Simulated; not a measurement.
# MnAu3 (R-3m): reference runs

How does MnAu3 come out in PBEsol? The cell is run as given and disturbed.

Program: an electronic-structure code. These are calculated values, not measurements. Logs are shortened: lines on timing, memory, paths and dates and some standing lists are left out, and cuts for length are marked.

**1. Starting point**

It takes space group R-3m (No. 166, trigonal). Conventional cell: a = 3.052 Å, b = 3.052 Å, c = 26.325 Å, α = 90.00°, β = 90.00°, γ = 120.00°. Au (site symmetry 3m) is surrounded by 3 Mn at 2.69 Å and 9 Au at 2.94 to 3.05 Å. Au (site symmetry -3m) has 12 Au at 2.94 to 3.05 Å as nearest neighbours. Mn (site symmetry -3m) is surrounded by 6 Au at 2.69 Å and 6 Mn at 3.05 Å.

The cell comes from a database or a generator and needn't be the stable form of this composition.

**2. Single point, PBEsol, collinear spin, ferromagnetic start**

input.yaml

```yaml
crystal:
  lattice:
    - [1.5262009749, 0.8811525437, 8.774971037]
    - [-1.5262009749, 0.8811525437, 8.774971037]
    - [0.0, -1.7623050874, 8.774971037]
  atoms:
    - { symbol: Au, position: [0.743985, 0.743985, 0.743985] }
    - { symbol: Au, position: [0.5, 0.5, 0.5] }
    - { symbol: Au, position: [0.256015, 0.256015, 0.256015] }
    - { symbol: Mn, position: [0.0, 0.0, 0.0], spin: 4.0 }
kpoints:
  mp_grid: { grid: [10, 10, 10] }
scf:
  occupations: { method: fermi_dirac, width: 0.05 }
hamiltonian:
  xc: pbesol
  pseudopotentials: { kind: all_electron, lapw: { basis_error: 0.001 } }
magnetization:
  spin_polarized: true
output:
  forces: true
  stress: true
  eigenvalues: true
  populations: true
```

Potentials or basis: all-electron LAPW, scalar-relativistic.

The run is started by

```
dft run input.yaml --threads 4 --pin off --max-ram 12288MiB --backend cpu --events-out ev --progress --plain --runs-dir out
```

Standard output:

```text
Warning: RAYON_NUM_THREADS=4 ignored (pool sized by the plan → 4); use --threads N
Au: projections on atomic orbitals take those of the free atom 1s2 2s2 2p6 3s2 3p6 3d10 4s2 4p6 4d10 4f14 5s2 5p6 5d10 6s1, of charge +0.00 (hamiltonian.pseudopotentials.projection_atoms)
Mn: projections on atomic orbitals take those of the free atom 1s2 2s2 2p6 3s2 3p6 3d5 4s2, of charge +0.00 (hamiltonian.pseudopotentials.projection_atoms)
LAPW: plane waves up to 8.432 Å⁻¹, error target 1.0e-3 eV per atom; small_component_spin mean_spin; Mn in spheres of 1.304 Å, 15 of its electrons in bands, Dirac shells []; Au in spheres of 1.388 Å, 43 of its electrons in bands, Dirac shells [] (how accurate: hamiltonian.pseudopotentials.lapw.basis_error, Limitations)
Engine: dft, aarch64-unknown-linux-gnu
Pseudopotentials: kind: all_electron
Pseudopotential: Au, LAPW, valence charge 43, lapw/all_electron/scalar/gaussian/Au, Koelling and Harmon's equation, gaussian nucleus
Pseudopotential: Mn, LAPW, valence charge 15, lapw/all_electron/scalar/gaussian/Mn, Koelling and Harmon's equation, gaussian nucleus
Functional definition: PBEsol
  exchange = pbesol_x
  correlation = pbesol_c
Crystal: 4 atoms, lattice volume = 70.804 Å³
Basis set: ecut = 270.8937024737102 eV, 701 PW (Γ), FFT grids on a1−a3, a2−a3, a3, exchange–correlation at level 2
Bands: 89, of which v1, the nominal top of the filled ones, is band 72 counted from 1 (71 counted from 0)
Symmetry: 12 space group operations
Space group: R-3m (ITA 166), of the structure as read, at distance tolerance 4.1e-5 Å
Magnetic group: BNS 166.97 (UNI 1327), of the structure as read, at distance tolerance 4.1e-5 Å
k-points: 116 of 1000
Non-local potential: Au, projectors of the file, none
Non-local potential: Mn, projectors of the file, none
Initial density: superposition of atomic densities (chi_scale 0.1, normalization cell, long waves 85 % of neutral atoms (reshape's long-wave potential 1.85 eV rms, cloud 2.75 Å wide))
Starting moments: Σ|m| = 4 μB on 1 of 4 sites
Initial wavefunctions: plane waves of lowest kinetic energy (no species holds an atomic orbital)
Functional: x = pbesol(κ = 0.804, μ = 0.12345679012345678), c = pbesol(β = 0.046)
iter 1 solved again at ethr=8.78e-3 eV; its pass at ethr=1.00e-1 eV (dr2=1.26e1 eV) is discarded
SCF iter   1: F=—  HF=-1582747.713582 eV  |F-HF|=—  |Δ(HF+E_count)|=         —  Δρ=3.29e-2 (↑2.21e-2 ↓3.29e-2)  dr2=1.27e1  dr2_m=3.44e-2  M=3.616 μB ∫|m|=3.749 μB  β_m=0.30  ethr=8.78e-3  ⟨swp⟩=2.0  Hψ=126265  notcnv=0
Mixer restart at iter 1: flushing history
preconditioner: auto → Kerker (q_TF=auto, 3.071 Å⁻¹)  [metal: Δε(μ)=0.000 eV  Ē_g=12.270 eV  σ=0.050 eV  W_gap=0.00  n_scr=44 (ndim 8)  ℏωp=27.9 eV  f_vac=0.026  D(μ)=3.25/eV (n_scr^D=32)]
spin=Collinear: Kerker preconditioning applied to the charge; magnetization (m = ρ↑ − ρ↓) channel mixes plain (no charge-response kernel on spin).
SCF iter   2: F=—  HF=-1582745.964168 eV  |F-HF|=—  |Δ(HF+E_count)|=    1.75e0  Δρ=1.17e-2 (↑8.73e-3 ↓1.17e-2)  dr2=1.67e0  dr2_m=4.56e-3  M=3.924 μB ∫|m|=4.076 μB  β_m=0.31  ethr=8.78e-3  ⟨swp⟩=2.1  Hψ=54532  notcnv=0
SCF iter   3: F=—  HF=-1582745.799119 eV  |F-HF|=—  |Δ(HF+E_count)|=   1.65e-1  Δρ=8.98e-3 (↑7.62e-3 ↓8.98e-3)  dr2=1.43e0  dr2_m=3.02e-3  M=3.939 μB ∫|m|=4.106 μB  β_m=0.38  ethr=1.16e-3  ⟨swp⟩=2.0  Hψ=58338  notcnv=0
SCF iter   4: F=—  HF=-1582745.691874 eV  |F-HF|=—  |Δ(HF+E_count)|=         —  Δρ=4.73e-3 (↑4.70e-3 ↓4.73e-3)  dr2=5.06e-1  dr2_m=1.35e-3  M=3.990 μB ∫|m|=4.181 μB  β_m=0.49  ethr=9.96e-4  ⟨swp⟩=2.0  Hψ=55212  notcnv=0
the basis was enlarged: its passes take 2.2 MiB over the memory plan, 4 of 4 planned eigensolver slots
SCF iter   5: F=—  HF=-1582745.649023 eV  |F-HF|=—  |Δ(HF+E_count)|=   4.29e-2  Δρ=1.86e-3 (↑1.86e-3 ↓1.28e-3)  dr2=5.82e-2  dr2_m=2.94e-4  M=4.039 μB ∫|m|=4.256 μB  β_m=0.56  ethr=3.52e-4  ⟨swp⟩=2.0  Hψ=62849  notcnv=0
SCF iter   6: F=—  HF=-1582745.644126 eV  |F-HF|=—  |Δ(HF+E_count)|=   4.90e-3  Δρ=7.96e-4 (↑7.96e-4 ↓7.18e-4)  dr2=6.79e-3  dr2_m=6.83e-5  M=4.055 μB ∫|m|=4.278 μB  β_m=0.63  ethr=4.04e-5  ⟨swp⟩=2.0  Hψ=59083  notcnv=0
SCF iter   7: F=—  HF=-1582745.644261 eV  |F-HF|=—  |Δ(HF+E_count)|=   1.35e-4  Δρ=4.52e-4 (↑3.68e-4 ↓4.52e-4)  dr2=2.72e-3  dr2_m=7.58e-6  M=4.064 μB ∫|m|=4.284 μB  β_m=0.55  ethr=4.72e-6  ⟨swp⟩=2.0  Hψ=59063  notcnv=0
SCF iter   8: F=—  HF=-1582745.643873 eV  |F-HF|=—  |Δ(HF+E_count)|=   3.88e-4  Δρ=3.19e-4 (↑2.56e-4 ↓3.19e-4)  dr2=5.89e-4  dr2_m=3.69e-6  M=4.066 μB ∫|m|=4.286 μB  β_m=0.65  ethr=1.89e-6  ⟨swp⟩=2.0  Hψ=59064  notcnv=0
SCF iter   9: F=—  HF=-1582745.643862 eV  |F-HF|=—  |Δ(HF+E_count)|=   1.11e-5  Δρ=1.18e-4 (↑1.18e-4 ↓1.14e-4)  dr2=1.08e-4  dr2_m=8.10e-8  M=4.068 μB ∫|m|=4.286 μB  β_m=0.77  ethr=4.09e-7  ⟨swp⟩=2.0  Hψ=59063  notcnv=0
SCF iter  10: F=—  HF=-1582745.643847 eV  |F-HF|=—  |Δ(HF+E_count)|=   1.44e-5  Δρ=5.07e-5 (↑5.07e-5 ↓4.83e-5)  dr2=1.90e-5  dr2_m=1.28e-7  M=4.068 μB ∫|m|=4.286 μB  β_m=0.89  ethr=7.48e-8  ⟨swp⟩=2.0  Hψ=59064  notcnv=0
iter 11 solved again at ethr=6.76e-10 eV; its pass at ethr=1.32e-8 eV (dr2=9.74e-7 eV) is discarded
SCF iter  11: F=—  HF=-1582745.643845 eV  |F-HF|=—  |Δ(HF+E_count)|=   2.85e-6  Δρ=1.36e-5 (↑1.36e-5 ↓1.32e-5)  dr2=9.70e-7  dr2_m=1.10e-9  M=4.068 μB ∫|m|=4.287 μB  β_m=0.85  ethr=6.76e-10  ⟨swp⟩=2.0  Hψ=100724  notcnv=0
SCF iter  12: F=—  HF=-1582745.643844 eV  |F-HF|=—  |Δ(HF+E_count)|=   4.28e-7  Δρ=8.28e-6 (↑8.02e-6 ↓8.28e-6)  dr2=4.51e-7  dr2_m=2.48e-10  M=4.068 μB ∫|m|=4.287 μB  β_m=0.77  ethr=6.74e-10  ⟨swp⟩=2.0  Hψ=59062  notcnv=0
SCF iter  13: F=—  HF=-1582745.643844 eV  |F-HF|=—  |Δ(HF+E_count)|=   7.59e-8  Δρ=4.25e-6 (↑4.25e-6 ↓4.01e-6)  dr2=1.08e-7  dr2_m=4.36e-10  M=4.068 μB ∫|m|=4.287 μB  β_m=0.76  ethr=3.13e-10  ⟨swp⟩=2.0  Hψ=59062  notcnv=0
SCF iter  14: F=—  HF=-1582745.643844 eV  |F-HF|=—  |Δ(HF+E_count)|=   3.26e-8  Δρ=3.37e-6 (↑2.94e-6 ↓3.37e-6)  dr2=6.25e-8  dr2_m=1.65e-10  M=4.068 μB ∫|m|=4.287 μB  β_m=0.60  ethr=7.50e-11  ⟨swp⟩=2.0  Hψ=59062  notcnv=0
SCF iter  15: F=-1582745.643844 eV  HF=-1582745.643844 eV  |F-HF|=3.91e-8  |Δ(HF+E_count)|=   2.37e-8  Δρ=1.60e-6 (↑1.42e-6 ↓1.60e-6)  dr2=2.17e-8  dr2_m=2.07e-11  M=4.068 μB ∫|m|=4.287 μB  ethr=4.34e-11  ⟨swp⟩=2.0  Hψ=59062  notcnv=0
SCF 1 converged in 15 iterations: F = -1582745.643844 eV  dr2 = 2.17e-8
SCF converged after 15 iterations
Magnetization: 4.0675 μB (74.0338 up, 69.9662 down)
Absolute magnetization: 4.2866 μB (∫|ρ↑−ρ↓|)
Spin contamination: 0.1782 ħ² per cell (⟨S²⟩ above its minimum at these occupations)
Per-site moments (μB) at R_I (Å): [(0.0575584138563201, 1.3882077781049376), (-0.010714009229062071, 1.3882077781049376), (0.0575584138563201, 1.3882077781049376), (3.8720030694332337, 1.3041082657125733)]
Free energy (F): -1582745.643844 eV
Harris-Foulkes:  -1582745.643844 eV  (|F-HF|=3.91e-8)
Internal energy: -1582745.631567 eV  (E = F + TS)
E sigma→0 (E₀):  -1582745.637706 eV
Entropy (-TS):   -0.012277 eV (-3.069 meV/atom)
Fermi energy:    20.831547 eV
--- Per-component energies (eV) ---
  E_band       = -12228.804624
  E_kinetic    = 1799791.151894
  E_xc         = -30705.701678
  E_electrostatic = -3351831.081782  (all electrons and nuclei)
  E_smearing   = -0.012277  (= −TS)
  E_closure    = 0.000000  (closes the sum)
  E_atoms      = -1582724.226504  (free atoms, spherical and without spin; not in F)
  Σ components = -1582745.643844   (vs F -1582745.643844, Δ=0.00e0)
  Basis errors (estimates in eV, not in F): energy 3.2e-4 per atom: plane waves 2.7e-4 (1.4e-4 summed), levels above the bands 4.4e-138, relativity 1.2e-8, radial functions 4.6e-5, core shells 4.8e-8; eigenvalues (radial functions only) 2.6e-6; not estimated: angular momenta, meshes, grids; target (lapw.basis_error) 1.0e-3; muffin-tin radii Mn 1.304 Å, Au 1.388 Å
--- Forces (eV/Å), atoms counted from 1 ---
  atom   1  Au     0.00000000     0.00000000     0.08957947
  atom   2  Au     0.00000000     0.00000000     0.00000000
  atom   3  Au     0.00000000    -0.00000000    -0.08957947
  atom   4  Mn    -0.00000000     0.00000000    -0.00000000
  max |Σ_I F_I| component: 4.63e-18 eV/Å
--- Stress (GPa, compression-positive) ---
       -7.759254      -0.000000       0.000000
        0.000000      -7.759254      -0.000000
        0.000000      -0.000000      -7.854773
  P = ⅓ Tr σ = -7.7911 GPa (-77.911 kbar)
--- Band table (eV; the first three rows and the last of 232) ---
  k-point 0 ↑: bands = ["-301.8755", "-301.8755", "-301.8755", "-301.8755", "-301.8746", "-301.8746", "-301.8511", "-301.8511", "-301.8511", "-301.8511", "-301.4453", "-301.4453", "-301.4448", "-301.4211", "-301.4211", "-84.7844", "-84.7844", "-84.3374", "-60.1194", "-57.8423", "-57.8423", "-57.8391", "-57.8391", "-57.8391", "-57.8391", "-57.8299", "-57.8299", "-57.8299", "-57.8299", "-57.8109", "-57.8109", "-57.8088", "-57.8088", "-57.4102", "-57.4065", "-57.4065", "-57.3971", "-57.3971", "-57.3811", "-57.3780", "-36.2432", "-36.2346", "-36.0949", "-36.0949", "-36.0945", "-36.0945", "-35.7606", "-35.6673", "-35.6673", "-28.9971", "-28.9493", "-28.9493", "11.7562", "13.4569", "14.0456", "14.7958", "16.1307", "16.1307", "16.3899", "16.4609", "16.4609", "16.5151", "16.5151", "16.7046", "17.3062", "17.3062", "17.4483", "17.4483", "18.0816", "18.0816", "18.2581", "18.6234", "18.6234", "19.5631", "19.5631", "21.0609", "25.3051", "33.7408", "33.9906", "34.0496", "35.3810", "35.4360", "35.6085", "35.6085", "37.2435", "37.3425", "37.3425", "38.0417", "38.0417"]
  k-point 1 ↑: bands = ["-301.8755", "-301.8755", "-301.8755", "-301.8755", "-301.8746", "-301.8746", "-301.8511", "-301.8511", "-301.8511", "-301.8511", "-301.4453", "-301.4453", "-301.4448", "-301.4211", "-301.4211", "-84.7841", "-84.7840", "-84.3371", "-60.1188", "-57.8423", "-57.8423", "-57.8392", "-57.8392", "-57.8391", "-57.8391", "-57.8299", "-57.8299", "-57.8298", "-57.8298", "-57.8110", "-57.8110", "-57.8087", "-57.8087", "-57.4102", "-57.4065", "-57.4065", "-57.3971", "-57.3971", "-57.3811", "-57.3780", "-36.2416", "-36.2340", "-36.1030", "-36.1029", "-36.0970", "-36.0966", "-35.7600", "-35.6752", "-35.6693", "-28.9965", "-28.9552", "-28.9508", "12.0205", "13.6917", "14.2645", "14.9174", "16.0562", "16.1636", "16.2262", "16.2455", "16.3653", "16.5688", "16.6648", "16.7028", "17.2589", "17.2648", "17.4365", "17.4962", "18.1572", "18.1906", "18.4429", "18.5953", "18.6763", "19.1485", "19.5623", "21.9640", "25.3350", "33.1578", "33.6690", "34.2389", "34.4910", "34.8058", "34.9256", "35.4574", "35.7953", "35.9547", "36.8260", "37.4583", "38.0936"]
  k-point 2 ↑: bands = ["-301.8755", "-301.8755", "-301.8755", "-301.8755", "-301.8746", "-301.8746", "-301.8511", "-301.8511", "-301.8511", "-301.8511", "-301.4453", "-301.4453", "-301.4448", "-301.4211", "-301.4211", "-84.7833", "-84.7833", "-84.3363", "-60.1172", "-57.8422", "-57.8422", "-57.8392", "-57.8392", "-57.8392", "-57.8392", "-57.8299", "-57.8299", "-57.8298", "-57.8298", "-57.8111", "-57.8111", "-57.8087", "-57.8087", "-57.4102", "-57.4065", "-57.4065", "-57.3972", "-57.3971", "-57.3812", "-57.3779", "-36.2374", "-36.2322", "-36.1251", "-36.1239", "-36.1025", "-36.1022", "-35.7585", "-35.6958", "-35.6747", "-28.9948", "-28.9707", "-28.9547", "12.7555", "14.2511", "14.7700", "15.1444", "15.7378", "15.9538", "16.0124", "16.0997", "16.3778", "16.6963", "16.9241", "17.0018", "17.0819", "17.1725", "17.6144", "17.7176", "17.9231", "18.2710", "18.4370", "18.6468", "18.8175", "19.5598", "19.6710", "23.4553", "25.4868", "30.1472", "31.2366", "33.1202", "33.1577", "34.0353", "34.0609", "35.1248", "35.1753", "35.9938", "36.2866", "36.5136", "37.4671"]
  k-point 115 ↓: bands = ["-301.8678", "-301.8678", "-301.8678", "-301.8678", "-301.8657", "-301.8657", "-301.8428", "-301.8428", "-301.8428", "-301.8428", "-301.4454", "-301.4450", "-301.4450", "-301.4223", "-301.4223", "-84.7315", "-84.7315", "-84.3384", "-57.8305", "-57.8305", "-57.8272", "-57.8272", "-57.8272", "-57.8272", "-57.8179", "-57.8179", "-57.8179", "-57.8179", "-57.7998", "-57.7998", "-57.7967", "-57.7967", "-57.4108", "-57.4064", "-57.4064", "-57.3969", "-57.3969", "-57.3831", "-57.3799", "-56.0105", "-36.1721", "-36.1644", "-36.0393", "-36.0393", "-36.0390", "-36.0390", "-35.7594", "-35.6697", "-35.6697", "-24.9688", "-24.9064", "-24.9064", "12.2997", "12.6886", "14.2842", "15.2466", "16.3629", "16.3629", "16.4675", "16.4675", "16.5807", "16.5927", "16.5927", "17.2855", "17.2855", "17.6282", "17.6282", "18.4286", "18.4286", "18.5116", "18.6552", "21.6007", "21.9465", "21.9465", "22.6548", "22.6548", "28.3814", "30.2274", "34.6594", "34.7977", "35.6218", "36.7350", "36.7350", "36.8614", "37.1160", "37.1160", "37.9515", "38.1019", "38.1019"]
--- Löwdin populations: 4 sites ---
  site symbol       q [e]    m [muB]
     0     Au     78.9028     0.0386
     1     Au     78.9381    -0.0369
     2     Au     78.9028     0.0386
     3     Mn     24.5672     4.0502
  spilling = 0.002630 (of n_electrons = 262.000000)
```

Wall time 3 min (4 threads of Arm Neoverse V1, shared host); peak memory 2.6 GiB.

Results:

| Property | Result |
| --- | --- |
| Free energy | -1582745.6438 eV |
| Pressure | -7.8 GPa |
| Largest force | 0.090 eV/Å |
| Band gap on the k mesh | none (metal or under the smearing width) |
| Net moment | 4.07 μB per cell |
| Absolute moment | 4.29 μB per cell |
| Site moments | Au +0.06, -0.01; Mn +3.87 μB |

Forces on the atoms (eV/Å):
```
Au   0.000  0.000  0.090
Au   0.000  0.000  0.000
Au   0.000  0.000 -0.090
Mn   0.000  0.000  0.000
```

Stress tensor (GPa, compression positive):
```
-7.76  0.00  0.00
 0.00 -7.76  0.00
 0.00  0.00 -7.85
```

Levels at points of the mesh, in eV from the Fermi level:
Spin up:
```tsv
k point	band 72	band 73	band 74	band 75	band 76	band 77
(0.00, 0.00, 0.00)	-2.21	-2.21	-1.27	-1.27	0.23	4.47
(0.00, 0.00, -0.50)	-1.30	-0.21	-0.06	0.69	0.70	3.06
(0.00, -0.50, -0.50)	-1.16	-1.10	0.24	0.47	1.11	2.35
(-0.50, -0.50, -0.50)	-2.25	-2.25	-1.95	-1.42	-1.42	7.33
```
Spin down:
| k point | band 66 | band 67 | band 68 | band 69 | band 70 | band 71 | band 72 | band 73 | band 74 | band 75 |
| --- | --- | --- | --- | --- | --- | --- | --- | --- | --- | --- |
| (0.00, 0.00, 0.00) | -3.33 | -3.29 | -3.29 | -2.52 | -2.52 | 0.40 | 0.43 | 1.13 | 1.13 | 1.84 |
| (0.00, 0.00, -0.50) | -2.33 | -1.95 | -1.50 | -0.77 | -0.02 | 0.27 | 0.74 | 0.86 | 1.57 | 2.34 |
| (0.00, -0.50, -0.50) | -2.34 | -1.96 | -0.96 | -0.72 | -0.41 | 0.33 | 0.60 | 1.32 | 1.65 | 2.34 |
| (-0.50, -0.50, -0.50) | -3.20 | -3.20 | -2.40 | -2.40 | -2.32 | -2.18 | 0.77 | 1.11 | 1.11 | 1.82 |

Spin-orbit coupling is left out, which matters for the levels of Au.

**3. Equation of state, PBEsol, collinear spin, ferromagnetic start**

Potentials or basis: all-electron LAPW, scalar-relativistic.

This step only gathers the single runs of the series.

What came out:

```yaml
Equilibrium_volume: "16.63 Å³/atom (rough: see the caveat)"
Bulk_modulus_at_fixed_shape_and_positions: 148 GPa (rough)
```

Energy against volume, from the lowest point:
| volume (Å³/atom) | energy (meV/atom) |
| --- | --- |
| 16.639 | 0.00 |
| 16.993 | 3.46 |
| 17.347 | 12.97 |
| 17.701 | 27.78 |
| 18.055 | 47.20 |
| 18.409 | 70.62 |
| 18.763 | 97.48 |

Caveat: the minimum lies near or beyond the end of the volumes run; the cell was scaled at fixed shape and fractional positions, which overstates the stiffness of a crystal with free parameters, most of all of layers and chains.

(Continued in part 2 of 2.)
